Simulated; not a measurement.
# BH6NSi2: inputs that go wrong

3 inputs were typed for BH6NSi2. Each is run as it stands; the log then has to tell whether the result can be used.

The runs use an electronic-structure code, Gaussian basis; the settings change from run to run.

### Step 1. The relaxed structure

The structure was relaxed beforehand with PBE0-D4 in a triple-zeta def2 set.

SMILES `B1N[SiH2][SiH2]1`, 10 atoms, charge 0, spin multiplicity 1.

Atoms are counted from 1 here; the program's logs count them from 0.

Bond lengths: B1–N2 1.405 Å, B1–Si4 2.044 Å, B1–H5 1.197 Å, N2–Si3 1.774 Å, N2–H6 1.011 Å, Si3–Si4 2.333 Å, Si3–H7 1.491 Å, Si3–H8 1.491 Å, Si4–H9 1.488 Å, Si4–H10 1.488 Å. Angles: N2–B1–Si4 100.3°, N2–B1–H5 123.4°, Si4–B1–H5 136.4°, B1–N2–Si3 107.8°, B1–N2–H6 123.7°, Si3–N2–H6 128.6°, N2–Si3–Si4 80.2°, N2–Si3–H7 111.6°, N2–Si3–H8 111.6°, Si4–Si3–H7 121.6°, Si4–Si3–H8 121.6°, H7–Si3–H8 106.9°, B1–Si4–Si3 71.8°, B1–Si4–H9 119.1°, B1–Si4–H10 119.0°, Si3–Si4–H9 116.9°, Si3–Si4–H10 116.9°, H9–Si4–H10 109.1°.

### Step 2. Input 1

Contents of in.yaml:

```yaml
crystal:
  periodic: [false, false, false]
  atoms:
    - {symbol: B, position_ang: [-0.709487, 0.585352, -0.204861]}
    - {symbol: N, position_ang: [0.241957, 0.627391, -0.439597]}
    - {symbol: Si, position_ang: [0.878492, -0.197941, 0.017570]}
    - {symbol: Si, position_ang: [-0.544120, -0.666114, 0.450402]}
    - {symbol: H, position_ang: [-1.127193, 0.959574, -0.395622]}
    - {symbol: H, position_ang: [0.487193, 1.298406, -0.786288]}
    - {symbol: H, position_ang: [1.583099, 0.064309, 0.723897]}
    - {symbol: H, position_ang: [1.199722, -0.737008, -0.627065]}
    - {symbol: H, position_ang: [-1.028841, -1.300704, -0.001873]}
    - {symbol: H, position_ang: [-0.844052, -0.595263, 1.260318]}
basis:
  gaussian: {orbitals: pcseg-2, fitting: {mean_field: def2-universal-jkfit}}
magnetization: {spin_polarized: true, initial_magnetization: 2}
hamiltonian: {xc: {name: LC-wPBE}}
scf: {lower_state_search: light}
```

Started as:

```bash
> dft run in.yaml --threads 2 --pin off --events-out ev --progress --plain --max-ram 4352MiB
```

The log of the run:

```text
Functional definition: LC-wPBE
  name "LC-wPBE"
  cite "Vydrov & Scuseria, J. Chem. Phys. 125, 234109 (2006) doi:10.1063/1.2409292"
  cite "Heyd & Scuseria, J. Chem. Phys. 120, 7274 (2004) doi:10.1063/1.1668634"
  cite "Ernzerhof & Perdew, J. Chem. Phys. 109, 3313 (1998) doi:10.1063/1.476928"
  cite "Perdew, Burke & Ernzerhof, Phys. Rev. Lett. 77, 3865 (1996) doi:10.1103/PhysRevLett.77.3865"
  parent pbe
  parameter omega = 0.4/bohr
  exchange = pbe_x_sr(omega) + exact_x_lr(omega)
  correlation = pbe_c
516 factors; integrals over basis functions are off by at most 7.7e-1 eV
516 factors; integrals over basis functions are off by at most 1.9e-6 eV
mean field evaluation 1: about -17895.0850 eV, gradient 8.9e1 eV
mean field evaluation 2: about -17866.8807 eV, gradient 1.2e2 eV
mean field evaluation 4: about -17921.2388 eV, gradient 5.6e0 eV
mean field evaluation 8: about -17921.6093 eV, gradient 1.2e0 eV
mean field evaluation 16: about -17922.9531 eV, gradient 2.6e-1 eV
mean field -17922.95358229 eV, -658.6563955348 hartree, gradient 3.0e-5 eV, S^2 2.007830; 2 other end points of the search recorded, 0 dependent functions left out
reference -17922.95358230 eV, -658.6563955353 hartree; 24, 22 occupied and 188, 190 virtual orbitals, 516 factors
Total energy: -17922.95358230 eV, -658.6563955353 hartree
```

Run time: 12 s. Hardware: 2 threads of Arm Neoverse V1, shared host; peak memory 0.52 GiB.

**Diagnosis.** It ended without an error, which proves nothing about the input. The geometry is squeezed well below its size. The shortest distance is 0.59 Å (B1–H5), against 1.01 Å in the relaxed molecule. It also asks for charge 0 and multiplicity 3, another species or state than the molecule above. Its energy is no property of the relaxed molecule. To mend it, use the relaxed coordinates, and set charge and spin to those of the species named.

### Step 3. Input 2

Contents of in.yaml:

```yaml
crystal:
  periodic: [false, false, false]
  atoms:
    - {symbol: B, position_ang: [-0.989175, 0.827354, -0.299184]}
    - {symbol: N, position_ang: [0.301418, 1.076553, -0.578244]}
    - {symbol: Si, position_ang: [1.296116, -0.312777, -0.032247]}
    - {symbol: Si, position_ang: [-0.906069, -1.026440, 0.717976]}
    - {symbol: H, position_ang: [-1.958435, 1.602677, -0.598345]}
    - {symbol: H, position_ang: [0.619190, 1.830257, -1.073393]}
    - {symbol: H, position_ang: [2.210594, -0.011172, 0.874583]}
    - {symbol: H, position_ang: [1.954360, -0.964620, -1.085456]}
    - {symbol: H, position_ang: [-1.471287, -2.207233, -0.173092]}
    - {symbol: H, position_ang: [-1.051746, -1.165076, 2.089623]}
basis:
  gaussian: {orbitals: def2-TZVPP}
hamiltonian: {xc: {name: wB97X-D}}
scf: {lower_state_search: light}
output: {forces: true}
```

Same command.

The log of the run:

```text
Error: YAML parse error: error: line 16 column 19: hamiltonian.xc: no functional is named "wB97X-D"; the names, which are not case-sensitive, are SVWN5, SPW92, PBE, PBE0, PBEsol, revPBE, revPBE0, RPBE, rPW86-PBE, HSE06, wPBEh, LC-wPBE, HISS, HF, BLYP, B3LYP, B3LYP5, BHLYP, CAM-B3LYP, r2SCAN, r2SCANh, r2SCAN0, r2SCAN50, B97, wB97, wB97X, wB97X-V, B97M-V, wB97M-V, B2PLYP, B2GP-PLYP, PBE0-DH, PBE-QIDH
  --> <input>:16:19
   |
14 | basis:
15 |   gaussian: {orbitals: def2-TZVPP}
16 | hamiltonian: {xc: {name: wB97X-D}}
   |                   ^ hamiltonian.xc: no functional is named "wB97X-D"; the names, which are not case-sensitive, are SVWN5, SPW92, PBE, PBE0, PBEsol, revPBE, revPBE0, RPBE, rPW86-PBE, HSE06, wPBEh, LC-wPBE, HISS, HF, BLYP, B3LYP, B3LYP5, BHLYP, CAM-B3LYP, r2SCAN, r2SCANh, r2SCAN0, r2SCAN50, B97, wB97, wB97X, wB97X-V, B97M-V, wB97M-V, B2PLYP, B2GP-PLYP, PBE0-DH, PBE-QIDH
17 | scf: {lower_state_search: light}
18 | output: {forces: true}
   |
```

Wall time 0.05 s (2 threads of Arm Neoverse V1, shared host).

**Diagnosis.** Refused before any calculation. The method's name isn't one that the program takes here. Its coordinates are also moved off the relaxed structure. Cure: name a functional that the program knows.

### Step 4. Input 3

Contents of in.yaml:

```yaml
crystal:
  periodic: [false, false, false]
  atoms:
    - {symbol: B, position_ang: [-2.099810, 1.331931, -0.927444]}
    - {symbol: N, position_ang: [0.558694, 1.877795, -1.239753]}
    - {symbol: Si, position_ang: [2.801025, -0.822483, 0.073728]}
    - {symbol: Si, position_ang: [-2.075163, -2.898373, 1.202620]}
    - {symbol: H, position_ang: [-4.219355, 3.817280, -1.546212]}
    - {symbol: H, position_ang: [1.312345, 4.068215, -2.776437]}
    - {symbol: H, position_ang: [4.861526, 0.246429, 1.470548]}
    - {symbol: H, position_ang: [4.012164, -2.425443, -2.802101]}
    - {symbol: H, position_ang: [-3.260973, -4.797017, 0.225227]}
    - {symbol: H, position_ang: [-2.336409, -2.168618, 5.002777]}
basis:
  gaussian: {orbitals: def2-mTZVPP}
magnetization: {spin_polarized: true, initial_magnetization: 2}
hamiltonian: {xc: {name: LC-wPBE}}
output: {forces: true}
```

The command is unchanged.

The log of the run:

```text
Functional definition: LC-wPBE
  name "LC-wPBE"
  cite "Vydrov & Scuseria, J. Chem. Phys. 125, 234109 (2006) doi:10.1063/1.2409292"
  cite "Heyd & Scuseria, J. Chem. Phys. 120, 7274 (2004) doi:10.1063/1.1668634"
  cite "Ernzerhof & Perdew, J. Chem. Phys. 109, 3313 (1998) doi:10.1063/1.476928"
  cite "Perdew, Burke & Ernzerhof, Phys. Rev. Lett. 77, 3865 (1996) doi:10.1103/PhysRevLett.77.3865"
  parent pbe
  parameter omega = 0.4/bohr
  exchange = pbe_x_sr(omega) + exact_x_lr(omega)
  correlation = pbe_c
1164 factors; their error is unknown
503 factors; integrals over basis functions are off by at most 4.9e-5 eV
mean field evaluation 1: about -17930.1905 eV, gradient 7.6e1 eV
mean field evaluation 2: about -17657.8338 eV, gradient 8.1e1 eV
mean field evaluation 4: about -17564.7582 eV, gradient 1.6e2 eV
mean field evaluation 8: about -17973.7869 eV, gradient 6.0e0 eV
mean field evaluation 16: about -17980.4681 eV, gradient 3.2e-1 eV
mean field evaluation 32: about -17980.5753 eV, gradient 2.4e-5 eV
mean field evaluation 64: about -17981.4392 eV, gradient 2.2e-1 eV
mean field evaluation 96: about -17981.2984 eV, gradient 1.1e-1 eV
mean field evaluation 128: about -17981.3141 eV, gradient 2.6e-2 eV
mean field evaluation 160: about -17981.5233 eV, gradient 5.5e-2 eV
mean field evaluation 192: about -17980.6481 eV, gradient 5.6e-1 eV
mean field evaluation 224: about -17981.1696 eV, gradient 7.3e-1 eV
Error: SIGTERM received: run cancelled behind 230 evaluations of the mean field
```

It took 91 s on 2 threads of Arm Neoverse V1, shared host.

What is wrong: The run hit its time limit. The geometry is stretched to more than twice its size. The shortest distance is 2.44 Å (Si4–H9), against 1.01 Å in the relaxed molecule. It also asks for charge 0 and multiplicity 3, another species or state than the molecule above. Its coordinates are also moved off the relaxed structure. To mend it, use the relaxed coordinates, and set charge and spin to those of the species named.

### Step 5. How the tries ended

| input | level | ended | cause | time |
| --- | --- | --- | --- | --- |
| 1 | LC-wPBE/pcseg-2 | converged | the geometry is squeezed well below its size | 12 s |
| 2 | wB97X-D/def2-TZVPP | refused | the method's name isn't one that the program takes here | 0.05 s |
| 3 | LC-wPBE/def2-mTZVPP | timeout | the geometry is stretched to more than twice its size | 91 s |

**Reading.** 1 converged, 1 refused, 1 timeout. A refusal costs next to no computing time. The dangerous case is the input that converges on a wrong geometry, charge, spin, basis or grid: often only a look at the input shows it.
